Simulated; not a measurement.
## Molecular dynamics of TiCu3P4O16

Input file:

```yaml
accuracy: low
crystal:
  lattice:
    - [5.189174, 0.0, 0.0]
    - [0.0, 6.138736, 0.0]
    - [-0.143712, 0.0, 10.069897]
  atoms:
    - { symbol: Ti, position: [0.9656324, 0.03459795, 0.70517921] }
    - { symbol: Cu, position: [0.17407838, 0.49928131, 0.33416248] }
    - { symbol: Cu, position: [0.32324167, 0.51193296, 0.82721243] }
    - { symbol: Cu, position: [0.59912008, -0.03604308, 0.17907786] }
    - { symbol: P, position: [0.06777961, -0.01244304, 0.37624643] }
    - { symbol: P, position: [0.42154195, 0.02543942, 0.88025587] }
    - { symbol: P, position: [0.56505719, 0.4815729, 0.10673479] }
    - { symbol: P, position: [0.96223675, 0.51734264, 0.61935893] }
    - { symbol: O, position: [0.08669321, 0.04575129, 0.53328289] }
    - { symbol: O, position: [0.16082163, 0.18892472, 0.30345547] }
    - { symbol: O, position: [0.24983908, 0.79407342, 0.34398568] }
    - { symbol: O, position: [0.2558805, 0.50850016, 0.64457036] }
    - { symbol: O, position: [0.2756156, 0.49791935, 0.14992978] }
    - { symbol: O, position: [0.24961819, 0.1964568, 0.7913875] }
    - { symbol: O, position: [0.25770038, 0.82960389, 0.81015982] }
    - { symbol: O, position: [0.37261641, 0.02126659, 0.02788876] }
    - { symbol: O, position: [0.55941422, 0.42547532, 0.95542112] }
    - { symbol: O, position: [0.71840892, 0.69494075, 0.1274504] }
    - { symbol: O, position: [0.67417446, 0.29570918, 0.20694476] }
    - { symbol: O, position: [0.70598103, -0.009955, 0.84599668] }
    - { symbol: O, position: [0.77482616, -0.05636661, 0.34766563] }
    - { symbol: O, position: [0.87772167, 0.72633429, 0.66627744] }
    - { symbol: O, position: [0.84028451, 0.30408948, 0.66479325] }
    - { symbol: O, position: [0.92166412, 0.50931923, 0.47312408] }
basis:
  ecutwfc: 420.0
kpoints:
  mp_grid: { grid: [2, 2, 1] }
hamiltonian:
  xc: pbe
scf:
  occupations: { method: fermi_dirac, width: 0.05 }
  lower_state_search: "off"
md:
  timestep: 1
  n_steps: 140
  ensemble: nvt_nose_hoover
  temperature: 1560.0
  initial_velocities: maxwell_boltzmann
  seed: 999800
  nose_hoover: { tau: 200.0, chain_length: 3 }
```

Launched with:

```bash
$ dft run input.yaml --threads 1 --pin off --max-ram 3072MiB --backend cpu --events-out ev --progress --plain --runs-dir out
```

It goes on from the last frame of an earlier run, with new velocities.

Output, in part (step lines):

```
md step     0: t =     0.00 fs  T =  1560.0 K  F+E_penalty+E_count = -34476.70120402 eV  E_kin = 4.637849 eV  conserved = -34472.06335526 eV  (12 SCF iters)
md step     1: t =     1.00 fs  T =  1565.5 K  F+E_penalty+E_count = -34476.71797596 eV  E_kin = 4.654273 eV  conserved = -34472.06370288 eV  (12 SCF iters)
md step     2: t =     2.00 fs  T =  1557.9 K  F+E_penalty+E_count = -34476.69544132 eV  E_kin = 4.631594 eV  conserved = -34472.06384671 eV  (12 SCF iters)
md step     3: t =     3.00 fs  T =  1536.0 K  F+E_penalty+E_count = -34476.63018903 eV  E_kin = 4.566428 eV  conserved = -34472.06375970 eV  (12 SCF iters)
md step     4: t =     4.00 fs  T =  1499.9 K  F+E_penalty+E_count = -34476.52270234 eV  E_kin = 4.459303 eV  conserved = -34472.06340158 eV  (12 SCF iters)
md step     5: t =     5.00 fs  T =  1451.5 K  F+E_penalty+E_count = -34476.37794727 eV  E_kin = 4.315199 eV  conserved = -34472.06276311 eV  (6 SCF iters)
md step     6: t =     6.00 fs  T =  1393.8 K  F+E_penalty+E_count = -34476.20546657 eV  E_kin = 4.143619 eV  conserved = -34472.06188857 eV  (5 SCF iters)
md step     7: t =     7.00 fs  T =  1331.3 K  F+E_penalty+E_count = -34476.01864125 eV  E_kin = 3.957859 eV  conserved = -34472.06087098 eV  (5 SCF iters)
[... lines left out ...]
md step   140: t =   140.00 fs  T =  1305.1 K  F+E_penalty+E_count = -34475.54066247 eV  E_kin = 3.880177 eV  conserved = -34472.06036362 eV  (11 SCF iters)
```

The steps, from the saved trajectory:

```
time (fs)  T (K)  potential energy less start (eV)  conserved less start (meV/atom)
      0.0   1560                             0.000                             0.00
      4.0   1500                             0.179                             0.00
      8.0   1269                             0.868                             0.15
     12.0   1120                             1.314                             0.23
     16.0   1192                             1.100                             0.12
     20.0   1303                             0.768                             0.00
     24.0   1239                             0.962                             0.02
     28.0   1064                             1.490                             0.18
     32.0   1063                             1.496                             0.15
     36.0   1180                             1.149                             0.02
     40.0   1196                             1.108                             0.09
     44.0   1189                             1.137                             0.15
     48.0   1281                             0.870                             0.13
     52.0   1416                             0.475                             0.01
     56.0   1392                             0.555                             0.04
     60.0   1241                             1.016                             0.11
     64.0   1109                             1.419                             0.15
     68.0   1066                             1.555                             0.14
     72.0   1084                             1.510                             0.07
     76.0   1036                             1.662                             0.10
     80.0   1005                             1.770                             0.25
     84.0   1229                             1.114                             0.14
     88.0   1521                             0.257                            -0.03
     92.0   1559                             0.167                             0.02
     96.0   1395                             0.674                             0.15
    100.0   1269                             1.068                             0.23
    104.0   1311                             0.958                             0.13
    108.0   1363                             0.820                             0.06
    112.0   1278                             1.092                             0.05
    116.0   1090                             1.673                             0.22
    120.0   1097                             1.668                             0.25
    124.0   1335                             0.978                             0.04
    128.0   1443                             0.677                            -0.01
    132.0   1316                             1.083                             0.14
    136.0   1216                             1.404                             0.23
    140.0   1305                             1.161                             0.12
```

The run went to its last step. The conserved energy stayed within 0.29 meV per atom of its start (net change 0.12 meV per atom), so the integration is sound. The mean temperature of the second half is 19 % below the set value. A run of 0.14 ps of so small a system gives no equilibrium averages. Limits of this set-up: coarse k mesh, odd electron count without spin, low accuracy level.

Mean squared displacements from the first frame to the last, about the centre of mass: Ti 0.06 Å², Cu 0.22 Å², P 0.05 Å², O 0.26 Å².

Last frame:

```xyz
24
Lattice="5.1892 0.0000 0.0000 0.0000 6.1387 0.0000 -0.1437 0.0000 10.0699" Properties=species:S:1:pos:R:3
Ti 5.051 0.080 7.238
Cu 0.381 3.084 3.064
Cu 2.003 3.094 8.081
Cu 3.299 -0.053 1.722
P 0.232 0.175 3.947
P 2.084 -0.073 8.991
P 2.877 2.950 0.981
P 4.856 3.135 6.307
O 0.367 -0.009 5.457
O 0.987 1.445 3.635
O 0.603 5.097 3.144
O 1.247 3.050 6.552
O 1.342 2.659 1.366
O 1.324 1.075 8.141
O 1.338 4.955 8.309
O 1.942 0.021 0.420
O 2.987 2.861 9.536
O 3.271 4.286 1.758
O 3.811 1.634 1.403
O 3.574 -0.289 8.759
O 3.879 0.584 3.627
O 4.143 4.500 6.927
O 4.216 1.752 7.121
O 4.340 2.931 4.912
```

Run time: 20 min on 1 thread of Arm Neoverse V1, on a shared host, peak memory 0.75 GiB.
